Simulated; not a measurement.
**N on a Nb(100) slab cut from the Im-3m phase: a line through an energy map**

How does the energy of N on a Nb(100) slab cut from the Im-3m phase (4 atoms of substrate and one adsorbate in a 1 × 1 cell) vary with height of N5 above the plane of Nb4, at position of N5 along the diagonal of the surface cell, from above Nb4 = 2.34 Å?

The COD entry's cell or inner coordinates are ideal or old and differ from later refinements, so a difference from it is no clean test against experiment.

Computed with an electronic-structure code (DFT PBE, scalar-relativistic, plane waves, PAW, unless a step's input says otherwise).

3 further runs of the same task are left out: 1 that didn't finish, 2 set aside as unsound or not needed.

### 1 The starting structure

Symmetry: P4mm, No. 99, tetragonal system. The conventional cell has a = 3.311 Å, b = 3.311 Å, c = 21.799 Å, α = 90.00°, β = 90.00°, γ = 90.00°. Around Nb (site symmetry 4mm) lie 9 Nb at 2.87 to 3.31 Å. Nb (site symmetry 4mm) has 9 Nb at 2.85 to 3.14 Å as nearest neighbours. Nb (site symmetry 4mm) has 1 N at 1.92 Å as nearest neighbours. Nb (site symmetry 4mm) has 4 N at 2.37 Å as nearest neighbours. N (site symmetry 4mm) is surrounded by 5 Nb at 1.92 to 2.37 Å.

Structure file:

```
Nb N
1.0
     3.31112    0.00000    0.00000
     0.00000    3.31112    0.00000
     0.00000    0.00000   21.79930
Nb N
4 1
Direct
  0.50000 0.50000 0.18349
  0.00000 0.00000 0.25944
  0.50000 0.50000 0.33369
  0.00000 0.00000 0.40365
  0.50000 0.50000 0.42154
```

This is the geometry of the first run shown, built on a cell relaxed beforehand with the same method.

### 2 Plan of the line

Atoms count from 1 in the order of the input.

N is moved along a line over the surface and along the normal, above a rigid substrate.

- position of N5 along the diagonal of the surface cell, from above Nb4: 8 values from 0.00 to 4.10 Å, periodic
- height of N5 above the plane of Nb4: 8 values from 0.39 to 4.11 Å

Nothing else is relaxed. Points are written as (first, second).

### 3 The run at (2.34 Å, 0.39 Å)

A dipole layer in the vacuum cancels the field that periodic copies would set up if the slab's two faces differ.

The input, input.yaml:

```yaml
crystal:
  lattice:
    - [3.3111160015, 0.0, 0.0]
    - [0.0, 3.3111160015, 0.0]
    - [0.0, 0.0, 21.7993006655]
  atoms:
    - { symbol: Nb, position: [0.5, 0.5, 0.1834921249] }
    - { symbol: Nb, position: [0.0, 0.0, 0.2594375887] }
    - { symbol: Nb, position: [0.5, 0.5, 0.3336918596] }
    - { symbol: Nb, position: [0.0, 0.0, 0.4036505941] }
    - { symbol: "N", position: [0.5, 0.5, 0.4215410763], spin: 3.0 }
basis:
  ecutwfc: 420
kpoints:
  mp_grid: { grid: [8, 8, 1] }
hamiltonian:
  xc: pbe
scf:
  occupations: { method: gaussian, width: 0.1 }
output:
  forces: true
  eigenvalues: true
  populations: true
magnetization:
  spin_polarized: true
efield:
  axis: 3
  dipole_correction: true
  ramp_width: 0.04
```

Launch:

```console
$ dft run input.yaml --threads 1 --pin off --max-ram 3072MiB --backend cpu --events-out ev --progress --plain --runs-dir out
```

The program printed, shortened:

```text
Warning: RAYON_NUM_THREADS=1 ignored (pool sized by the plan → 1); use --threads N
[...]
Pseudopotentials: kind: paw
Pseudopotential: Nb, paw, valence charge 13, recommended cutoff 420 eV (normal), Nb.paw
Pseudopotential: N, paw, valence charge 5, recommended cutoff 420 eV (normal), N.paw
Functional definition: PBE
[...]
Crystal: 5 atoms, lattice volume = 238.996 Å³
Basis set: ecut = 420 eV, 4721 PW (Γ), exchange–correlation on 48×48×300 points (8 copies of the dense FFT grid, shifted against one another)
Bands: 36, of which v1, the nominal top of the filled ones, is band 29 counted from 1 (28 counted from 0)
Symmetry: 8 space group operations
k-points: 15 of 64
[...]
Starting moments: Σ|m| = 3 μB on 1 of 5 sites
[...]
SCF iter   1: F=—  HF=-18594.067893 eV  |F-HF|=—  |Δ(HF+E_count)|=         —  Δρ=6.31e-2 (↑4.17e-2 ↓6.31e-2)  dr2=4.76e1  dr2_m=3.87e0  M=0.089 μB ∫|m|=0.414 μB  β_m=0.31  ethr=3.10e-3  p=-0.000 e·Å  D=-4.34e-8 V/Å  ΔV_dip=0.00 eV  dr2_dipole=1.37e0  V_vac-E_F(+/−)=6.23/6.23 eV  ⟨swp⟩=8.8 [...]
spin=Collinear: LDOS preconditioning applied to the charge; magnetization (m = ρ↑ − ρ↓) channel mixes plain (no charge-response kernel on spin).
[...]
density mixer auto → msr1: a metal under ldos (density of states about μ 1.93 of a free-electron gas's, 42 screened modes)
[...]
SCF iter  16: F=-18591.579060 eV  HF=-18591.579060 eV  |F-HF|=6.91e-11  |Δ(HF+E_count)|=  4.84e-10  Δρ=1.68e-7 (↑1.68e-7 ↓1.46e-7)  dr2=3.90e-11  dr2_m=4.86e-11  M=0.000 μB ∫|m|=0.000 μB  ethr=1.00e-12  p=-0.008 e·Å  D=-6.20e-3 V/Å  ΔV_dip=0.14 eV  dr2_dipole=3.98e-12  [...]
WARN: the starting moments were not kept: the SCF closed with an absolute magnetisation of 8.5e-5 μB, where they sum to 3 μB in size (1 site). That is at most 0.1 of that sum. Measured as dr2_m measures the in/out step, that magnetisation stands 4.9e-10 eV from none, at or under the [...]
SCF converged after 16 iterations
Magnetization: 0.0000 μB (28.5000 up, 28.5000 down)
Absolute magnetization: 0.0001 μB (∫|ρ↑−ρ↓|, with the PAW one-centre terms)
Spin contamination: 0.0000 ħ² per cell (⟨S²⟩ above its minimum at these occupations)
Per-site moments (μB) at R_I (Å): [(2.8263033956721905e-5, 1.1828481107385531), (-1.3403310127655773e-5, 1.1741336781670986), (-1.964394255033804e-6, 0.7899587388296849), (-3.1729229512200825e-6, 0.9790984976983038), (-2.3407966214137637e-7, 0.7899587388296849)]
Free energy (F): -18591.579060 eV
[...]
E sigma→0 (E₀):  -18591.571256 eV
Entropy (-TS):   -0.015610 eV (-3.122 meV/atom)
Fermi energy:    3.259188 eV
Dipole field:    D = -0.006203 V/Å  (p = -0.008193 e·Å, saw-weighted, corrected)
Work function:   Φ+ = 3.9029 eV   Φ− = 3.7676 eV
Levels:          The Fermi level and band energies are counted from a zero that moves with the ramp; work functions are not
[...]
--- Forces (eV/Å), atoms counted from 1 ---
  atom   1  Nb    -0.00000000     0.00000000     1.26992590
  atom   2  Nb     0.00000000     0.00000000    -1.68370009
  atom   3  Nb     0.00000000     0.00000000    -5.56494014
  atom   4  Nb     0.00000000     0.00000000     3.64359063
  atom   5  N      0.00000000     0.00000000     2.33512394
[...]
--- Band table (eV; the first three rows and the last of 30) ---
[...]
--- Löwdin populations: 5 sites ---
  site symbol       q [e]    m [muB]
     0     Nb     12.9814     0.0001
     1     Nb     12.9223    -0.0000
     2     Nb     12.8006    -0.0000
     3     Nb     12.3734    -0.0000
     4      N      5.6417    -0.0000
  spilling = 0.004923 (of n_electrons = 57.000000)
```

Run time: 47 s. Hardware: 1 thread of Arm Neoverse V1, shared host; peak memory 0.51 GiB.

From the log: work function 3.90 eV (top face), 3.77 eV (bottom face); dipole along +c -0.008 e·Å per cell.

### 4 Point (2.34 Å, 0.92 Å)

input.yaml, as its differences from that of step 3:

```diff
@@ -10,3 +10,3 @@
     - { symbol: Nb, position: [0.0, 0.0, 0.4036505941] }
-    - { symbol: "N", position: [0.5, 0.5, 0.4215410763], spin: 3.0 }
+    - { symbol: "N", position: [0.5, 0.5, 0.4458537829], spin: 3.0 }
 basis:
```

Launch:

```console
$ dft run input.yaml --threads 1 --pin off --max-ram 3072MiB --backend cpu --events-out ev --progress --plain --runs-dir out
```

The program printed, shortened:

```text
[...]
WARN: the starting moments were not kept: the SCF closed with an absolute magnetisation of 4.3e-5 μB, where they sum to 3 μB in size (1 site). That is at most 0.1 of that sum. Measured as dr2_m measures the in/out step, that magnetisation stands 1.2e-10 eV from none, at or under the [...]
SCF converged after 16 iterations
Magnetization: 0.0000 μB (28.5000 up, 28.5000 down)
Absolute magnetization: 0.0000 μB (∫|ρ↑−ρ↓|, with the PAW one-centre terms)
Spin contamination: 0.0000 ħ² per cell (⟨S²⟩ above its minimum at these occupations)
Per-site moments (μB) at R_I (Å): [(1.2390737764859978e-5, 1.1828481107385531), (-6.494477894696713e-6, 1.1741336781670986), (1.0151951259170974e-6, 1.0085837393104482), (-2.575183726540723e-7, 1.0376769020414358), (-1.6541667071632258e-7, 1.0085837393104482)]
Free energy (F): -18590.764442 eV
[...]
E sigma→0 (E₀):  -18590.752562 eV
Entropy (-TS):   -0.023759 eV (-4.752 meV/atom)
Fermi energy:    2.551388 eV
Dipole field:    D = -0.100539 V/Å  (p = -0.132790 e·Å, saw-weighted, corrected)
Work function:   Φ+ = 5.9205 eV   Φ− = 3.7288 eV
Levels:          The Fermi level and band energies are counted from a zero that moves with the ramp; work functions are not
[...]
--- Forces (eV/Å), atoms counted from 1 ---
  atom   1  Nb    -0.00000000     0.00000000     1.01511106
  atom   2  Nb     0.00000000     0.00000000    -1.12712082
  atom   3  Nb     0.00000000     0.00000000    -1.52836258
  atom   4  Nb     0.00000000     0.00000000     5.58200183
  atom   5  N     -0.00000000     0.00000000    -3.94162418
[...]
--- Band table (eV; the first three rows and the last of 30) ---
[...]
--- Löwdin populations: 5 sites ---
  site symbol       q [e]    m [muB]
     0     Nb     12.9826     0.0000
     1     Nb     12.9220    -0.0000
     2     Nb     12.8700     0.0000
     3     Nb     12.2926    -0.0000
     4      N      5.6340    -0.0000
  spilling = 0.005245 (of n_electrons = 57.000000)
```

It took 47 s on 1 thread of Arm Neoverse V1, shared host; peak memory 0.51 GiB.

Read from this run: work function 5.92 eV (top face), 3.73 eV (bottom face); dipole along +c -0.133 e·Å per cell.

### 5 Grid point (2.34 Å, 1.45 Å)

input.yaml, as its differences from that of step 4:

```diff
@@ -10,3 +10,3 @@
     - { symbol: Nb, position: [0.0, 0.0, 0.4036505941] }
-    - { symbol: "N", position: [0.5, 0.5, 0.4458537829], spin: 3.0 }
+    - { symbol: "N", position: [0.5, 0.5, 0.4701664894], spin: 3.0 }
 basis:
```

Launch:

```console
$ dft run input.yaml --threads 1 --pin off --max-ram 3072MiB --backend cpu --events-out ev --progress --plain --runs-dir out
```

The program printed, shortened:

```text
Warning: RAYON_NUM_THREADS=1 ignored (pool sized by the plan → 1); use --threads N
[...]
Pseudopotentials: kind: paw
Pseudopotential: Nb, paw, valence charge 13, recommended cutoff 420 eV (normal), Nb.paw
Pseudopotential: N, paw, valence charge 5, recommended cutoff 420 eV (normal), N.paw
Functional definition: PBE
[...]
Crystal: 5 atoms, lattice volume = 238.996 Å³
Basis set: ecut = 420 eV, 4721 PW (Γ), exchange–correlation on 48×48×300 points (8 copies of the dense FFT grid, shifted against one another)
Bands: 36, of which v1, the nominal top of the filled ones, is band 29 counted from 1 (28 counted from 0)
Symmetry: 8 space group operations
k-points: 15 of 64
[...]
Starting moments: Σ|m| = 3 μB on 1 of 5 sites
[...]
SCF iter   1: F=—  HF=-18593.384360 eV  |F-HF|=—  |Δ(HF+E_count)|=         —  Δρ=4.98e-2 (↑4.07e-2 ↓4.98e-2)  dr2=4.45e1  dr2_m=2.49e0  M=0.195 μB ∫|m|=1.134 μB  β_m=0.32  ethr=3.10e-3  p=0.000 e·Å  D=1.52e-7 V/Å  ΔV_dip=-0.00 eV  dr2_dipole=6.31e0  V_vac-E_F(+/−)=6.26/6.26 eV  ⟨swp⟩=8.6  [...]
WARN: the starting moments were not kept: the SCF closed with an absolute magnetisation of 1.0e-4 μB, where they sum to 3 μB in size (1 site). That is at most 0.1 of that sum. Measured as dr2_m measures the in/out step, that magnetisation stands 6.0e-10 eV from none, at or under the [...]
Free energy (F): -18588.228923 eV
[...]
E sigma→0 (E₀):  -18588.212206 eV
Entropy (-TS):   -0.033434 eV (-6.687 meV/atom)
Fermi energy:    2.122456 eV
Dipole field:    D = -0.155014 V/Å  (p = -0.204739 e·Å, saw-weighted, corrected)
Work function:   Φ+ = 7.0756 eV   Φ− = 3.6964 eV
Levels:          The Fermi level and band energies are counted from a zero that moves with the ramp; work functions are not
[...]
--- Forces (eV/Å), atoms counted from 1 ---
  atom   1  Nb     0.00000000     0.00000000     0.95672819
  atom   2  Nb     0.00000000     0.00000000    -1.00179510
  atom   3  Nb    -0.00000000     0.00000000    -0.55510635
  atom   4  Nb     0.00000000     0.00000000     5.71162488
  atom   5  N      0.00000000     0.00000000    -5.11144184
[...]
--- Band table (eV; the first three rows and the last of 30) ---
[...]
--- Löwdin populations: 5 sites ---
  site symbol       q [e]    m [muB]
     0     Nb     12.9725     0.0001
     1     Nb     12.9295     0.0000
     2     Nb     12.9474    -0.0000
     3     Nb     12.3897     0.0000
     4      N      5.4772     0.0000
  spilling = 0.004977 (of n_electrons = 57.000000)
```

Run time: 56 s. Hardware: 1 thread of Arm Neoverse V1, shared host; peak memory 0.51 GiB.

Read from this run: work function 7.08 eV (top face), 3.70 eV (bottom face); dipole along +c -0.205 e·Å per cell.

### 6 The run at (2.34 Å, 1.98 Å)

input.yaml, as its differences from that of step 5:

```diff
@@ -10,3 +10,3 @@
     - { symbol: Nb, position: [0.0, 0.0, 0.4036505941] }
-    - { symbol: "N", position: [0.5, 0.5, 0.4701664894], spin: 3.0 }
+    - { symbol: "N", position: [0.5, 0.5, 0.494479196], spin: 3.0 }
 basis:
```

Launch:

```console
$ dft run input.yaml --threads 1 --pin off --max-ram 3072MiB --backend cpu --events-out ev --progress --plain --runs-dir out
```

The program printed, shortened:

```text
[...]
SCF converged after 17 iterations
Magnetization: 0.5639 μB (28.7819 up, 28.2181 down)
Absolute magnetization: 2.9426 μB (∫|ρ↑−ρ↓|, with the PAW one-centre terms)
Spin contamination: 0.9630 ħ² per cell (⟨S²⟩ above its minimum at these occupations)
Per-site moments (μB) at R_I (Å): [(-0.2570207711957603, 1.1828481107385531), (-0.00423000372621883, 1.1741336781670986), (0.021422049144574254, 1.1526055060971772), (-0.520017367982735, 1.1526055060971772), (1.6099871306552989, 1.264845313168052)]
Free energy (F): -18585.965750 eV
[...]
E sigma→0 (E₀):  -18585.950545 eV
Entropy (-TS):   -0.030410 eV (-6.082 meV/atom)
Fermi energy:    2.237557 eV
Dipole field:    D = -0.146385 V/Å  (p = -0.193341 e·Å, saw-weighted, corrected)
Work function:   Φ+ = 6.8914 eV   Φ− = 3.7003 eV
Levels:          The Fermi level and band energies are counted from a zero that moves with the ramp; work functions are not
[...]
--- Forces (eV/Å), atoms counted from 1 ---
  atom   1  Nb    -0.00000000     0.00000000     0.83014631
  atom   2  Nb    -0.00000000     0.00000000    -0.69079536
  atom   3  Nb     0.00000000     0.00000000    -0.38495640
  atom   4  Nb     0.00000000     0.00000000     3.18923736
  atom   5  N     -0.00000000     0.00000000    -2.94360342
[...]
--- Band table (eV; the first three rows and the last of 30) ---
[...]
--- Löwdin populations: 5 sites ---
  site symbol       q [e]    m [muB]
     0     Nb     12.9537    -0.3806
     1     Nb     12.9241    -0.0065
     2     Nb     12.9773     0.0401
     3     Nb     12.5561    -0.8145
     4      N      5.3229     1.7462
  spilling = 0.004665 (of n_electrons = 57.000000)
```

Wall time 48 s (1 thread of Arm Neoverse V1, shared host); peak memory 0.51 GiB.

From the log: work function 6.89 eV (top face), 3.70 eV (bottom face); dipole along +c -0.193 e·Å per cell.

### 7 The run at (2.34 Å, 2.51 Å)

input.yaml, as its differences from that of step 6:

```diff
@@ -10,3 +10,3 @@
     - { symbol: Nb, position: [0.0, 0.0, 0.4036505941] }
-    - { symbol: "N", position: [0.5, 0.5, 0.494479196], spin: 3.0 }
+    - { symbol: "N", position: [0.5, 0.5, 0.5187919025], spin: 3.0 }
 basis:
```

Launch:

```console
$ dft run input.yaml --threads 1 --pin off --max-ram 3072MiB --backend cpu --events-out ev --progress --plain --runs-dir out
```

The program printed, shortened:

```text
[...]
SCF converged after 17 iterations
Magnetization: 1.7460 μB (29.3730 up, 27.6270 down)
Absolute magnetization: 3.4699 μB (∫|ρ↑−ρ↓|, with the PAW one-centre terms)
Spin contamination: 0.8713 ħ² per cell (⟨S²⟩ above its minimum at these occupations)
Per-site moments (μB) at R_I (Å): [(-0.23516926806794203, 1.1828481107385531), (0.0027996542692580472, 1.1741336781670986), (0.07975009826150108, 1.1526055060971772), (-0.3336393180196448, 1.1526055060971772), (2.3799561271639478, 1.3658353506187502)]
Free energy (F): -18585.026259 eV
[...]
E sigma→0 (E₀):  -18585.009874 eV
Entropy (-TS):   -0.032769 eV (-6.554 meV/atom)
Fermi energy:    2.500461 eV
Dipole field:    D = -0.121487 V/Å  (p = -0.160457 e·Å, saw-weighted, corrected)
Work function:   Φ+ = 6.3207 eV   Φ− = 3.6723 eV
Levels:          The Fermi level and band energies are counted from a zero that moves with the ramp; work functions are not
[...]
--- Forces (eV/Å), atoms counted from 1 ---
  atom   1  Nb     0.00000000     0.00000000     0.71627237
  atom   2  Nb     0.00000000     0.00000000    -0.72455113
  atom   3  Nb     0.00000000     0.00000000    -0.30416472
  atom   4  Nb     0.00000000     0.00000000     1.36751868
  atom   5  N      0.00000000     0.00000000    -1.05511580
[...]
--- Band table (eV; the first three rows and the last of 30) ---
[...]
--- Löwdin populations: 5 sites ---
  site symbol       q [e]    m [muB]
     0     Nb     12.9512    -0.3360
     1     Nb     12.9141     0.0117
     2     Nb     12.9537     0.1153
     3     Nb     12.7288    -0.5707
     4      N      5.2057     2.5300
  spilling = 0.004325 (of n_electrons = 57.000000)
```

Wall time 45 s (1 thread of Arm Neoverse V1, shared host); peak memory 0.51 GiB.

From the log: work function 6.32 eV (top face), 3.67 eV (bottom face); dipole along +c -0.160 e·Å per cell.

### 8 Point (2.34 Å, 2.91 Å)

input.yaml, as its differences from that of step 7:

```diff
@@ -10,3 +10,3 @@
     - { symbol: Nb, position: [0.0, 0.0, 0.4036505941] }
-    - { symbol: "N", position: [0.5, 0.5, 0.5187919025], spin: 3.0 }
+    - { symbol: "N", position: [0.5, 0.5, 0.537141115], spin: 3.0 }
 basis:
```

Launch:

```console
$ dft run input.yaml --threads 1 --pin off --max-ram 3072MiB --backend cpu --events-out ev --progress --plain --runs-dir out
```

The program printed, shortened:

```text
Warning: RAYON_NUM_THREADS=1 ignored (pool sized by the plan → 1); use --threads N
[...]
Pseudopotentials: kind: paw
Pseudopotential: Nb, paw, valence charge 13, recommended cutoff 420 eV (normal), Nb.paw
Pseudopotential: N, paw, valence charge 5, recommended cutoff 420 eV (normal), N.paw
Functional definition: PBE
[...]
Crystal: 5 atoms, lattice volume = 238.996 Å³
Basis set: ecut = 420 eV, 4721 PW (Γ), exchange–correlation on 48×48×300 points (8 copies of the dense FFT grid, shifted against one another)
Bands: 36, of which v1, the nominal top of the filled ones, is band 29 counted from 1 (28 counted from 0)
Symmetry: 8 space group operations
k-points: 15 of 64
[...]
Starting moments: Σ|m| = 3 μB on 1 of 5 sites
[...]
Free energy (F): -18584.706060 eV
[...]
E sigma→0 (E₀):  -18584.687796 eV
Entropy (-TS):   -0.036526 eV (-7.305 meV/atom)
Fermi energy:    2.621255 eV
Dipole field:    D = -0.109217 V/Å  (p = -0.144251 e·Å, saw-weighted, corrected)
Work function:   Φ+ = 6.0313 eV   Φ− = 3.6504 eV
Levels:          The Fermi level and band energies are counted from a zero that moves with the ramp; work functions are not
[...]
--- Forces (eV/Å), atoms counted from 1 ---
  atom   1  Nb     0.00000000     0.00000000     0.70755407
  atom   2  Nb    -0.00000000     0.00000000    -0.75232153
  atom   3  Nb    -0.00000000     0.00000000    -0.12411274
  atom   4  Nb    -0.00000000     0.00000000     0.75647981
  atom   5  N     -0.00000000     0.00000000    -0.58762698
[...]
--- Band table (eV; the first three rows and the last of 30) ---
[...]
--- Löwdin populations: 5 sites ---
  site symbol       q [e]    m [muB]
     0     Nb     12.9528    -0.4424
     1     Nb     12.9076     0.0346
     2     Nb     12.9560     0.0937
     3     Nb     12.7947    -0.5830
     4      N      5.1472     2.7214
  spilling = 0.004241 (of n_electrons = 57.000000)
```

Wall time 2.3 min (1 thread of Arm Neoverse V1, shared host); peak memory 0.78 GiB.

From the log: work function 6.03 eV (top face), 3.65 eV (bottom face); dipole along +c -0.144 e·Å per cell.

[end of part 1 of 2]
